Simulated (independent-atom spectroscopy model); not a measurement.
**RbMgF3: what X-rays and electrons would show**

Ahead of a measurement on RbMgF3, estimate its thin-foil X-ray spectrum, its X-ray refractive index, its photoelectron survey and its fluorescence spectrum.

Program: independent-atom spectroscopy model, version 2. Model: independent atoms, textbook formulas over atomic cross sections; no chemical shifts or fine structure; level and line energies, yields and scattering factors come from tables. All values are calculated, but those marked as tabulated.

## 1. Composition and density

| Item | Value |
| --- | --- |
| formula | RbMgF3 |
| density | 4.148 g/cm³ (from a DFT-relaxed cell) |
| molar mass | 166.77 g/mol |
| atoms per volume | 74.9 per nm³ |

```
element  atoms (%)  mass (%)
     Rb       20.0      51.2
     Mg       20.0      14.6
      F       60.0      34.2
```

## 2. X-ray lines from a thin foil

Model: thin-foil X-ray emission: photons = atoms x relativistic binary-encounter-Bethe cross section (averaged denominator) with Coster-Kronig feeding x tabulated yield and branching; no absorption or detector response; main K, L (from Ca) and M (from Gd) lines over 0.5 percent, close pairs merged.

Settings:

```json
{
  "elements": ["Rb", "Mg", "F"],
  "counts": [1, 1, 3],
  "density": 4.148,
  "beam_energy": 80.0,
  "range_end": 20
}
```

Units: density in g/cm³, beam_energy in keV, range_end in keV.

## 3. δ and β against photon energy

Model: refractive index n = 1 - delta + i beta from Henke atomic scattering factors, independent atoms (rough under about 100 eV); 1/e length of the intensity, critical angle sqrt(2 delta) where beta is under 0.3 delta.

Settings:

```json
{
  "elements": ["Rb", "Mg", "F"],
  "counts": [1, 1, 3],
  "density": 4.148,
  "photon_energy": [219.0, 392.4, 402.0, 524.9, 1190.0, 1486.7, 2293.2, 3150.0, 4510.8, 12398.4]
}
```

Units: density in g/cm³, photon_energy in eV.

## 4. Core-level photoelectron peaks

Model: photoelectron survey: area = atoms x Dirac-Hartree-Slater cross section x dipole angular factor (unpolarised) x TPP-2M path with the stated gap; tabulated elemental binding energies, no chemical shifts, flat transmission; full shells over 14 eV, above 150 eV kinetic energy and 1 percent.

Settings:

```json
{
  "elements": ["Rb", "Mg", "F"],
  "counts": [1, 1, 3],
  "density": 4.148,
  "photon_energy": 9251.7,
  "source_analyser_angle": 54.7,
  "valence_electrons": 24,
  "tpp_gap_parameter": 0.0
}
```

Units: density in g/cm³, photon_energy in eV, source_analyser_angle in degrees, tpp_gap_parameter in eV.

## 5. Fluorescence lines

Model: primary fluorescence of a thick sample under monochromatic X-rays (Sherman equation, cascade cross sections of xraylib); no secondary enhancement or detector response; lines over 1 keV and 0.3 percent, close pairs merged; depth is the 1/e depth of the way in and out.

Settings:

```json
{
  "elements": ["Rb", "Mg", "F"],
  "counts": [1, 1, 3],
  "density": 4.148,
  "photon_energy": 40.0,
  "incidence_angle": 45,
  "take_off_angle": 45
}
```

Units: density in g/cm³, photon_energy in keV, incidence_angle in degrees, take_off_angle in degrees.

**Question.** What will these runs give? Wanted: strongest thin-foil line; strongest photoelectron peak; strongest fluorescence line; depth of that line.

The runs gave:

```
                    quantity                value
    strongest thin-foil line  F Kα1+2, 0.6768 keV
            δ, β at 12398 eV   5.02e-06, 5.97e-08
      1/e length at 12398 eV               133 μm
        critical angle there               0.182°
strongest photoelectron peak       Rb 2s, 2065 eV
 strongest fluorescence line  Rb Kα1+2, 13.37 keV
          depth of that line              82.5 μm
```

**Reading.** The strongest feature of the thin-foil spectrum is F Kα1+2 at 0.6768 keV. With 20 % of the atoms, Rb carries 45 % of the listed signal. From 219.0 to 12398 eV the 1/e length grows by a factor of 1700. In the survey the strongest is Rb 2s at 2065 eV; Rb gives 83 % of the summed signal with 20 % of the atoms. Rb 2p3/2 follows closely at 84 %. The 2s peaks of N, O and F are left out. At this photon energy non-dipole terms, left out here, change the areas. The strongest feature of the fluorescence is Rb Kα1+2 at 13.37 keV. With 20 % of the atoms, Rb carries 100 % of the listed signal. Mg and F show nothing within the model's range and threshold. Bonding is absent from the model, so shifts and fine structure near edges are missing.
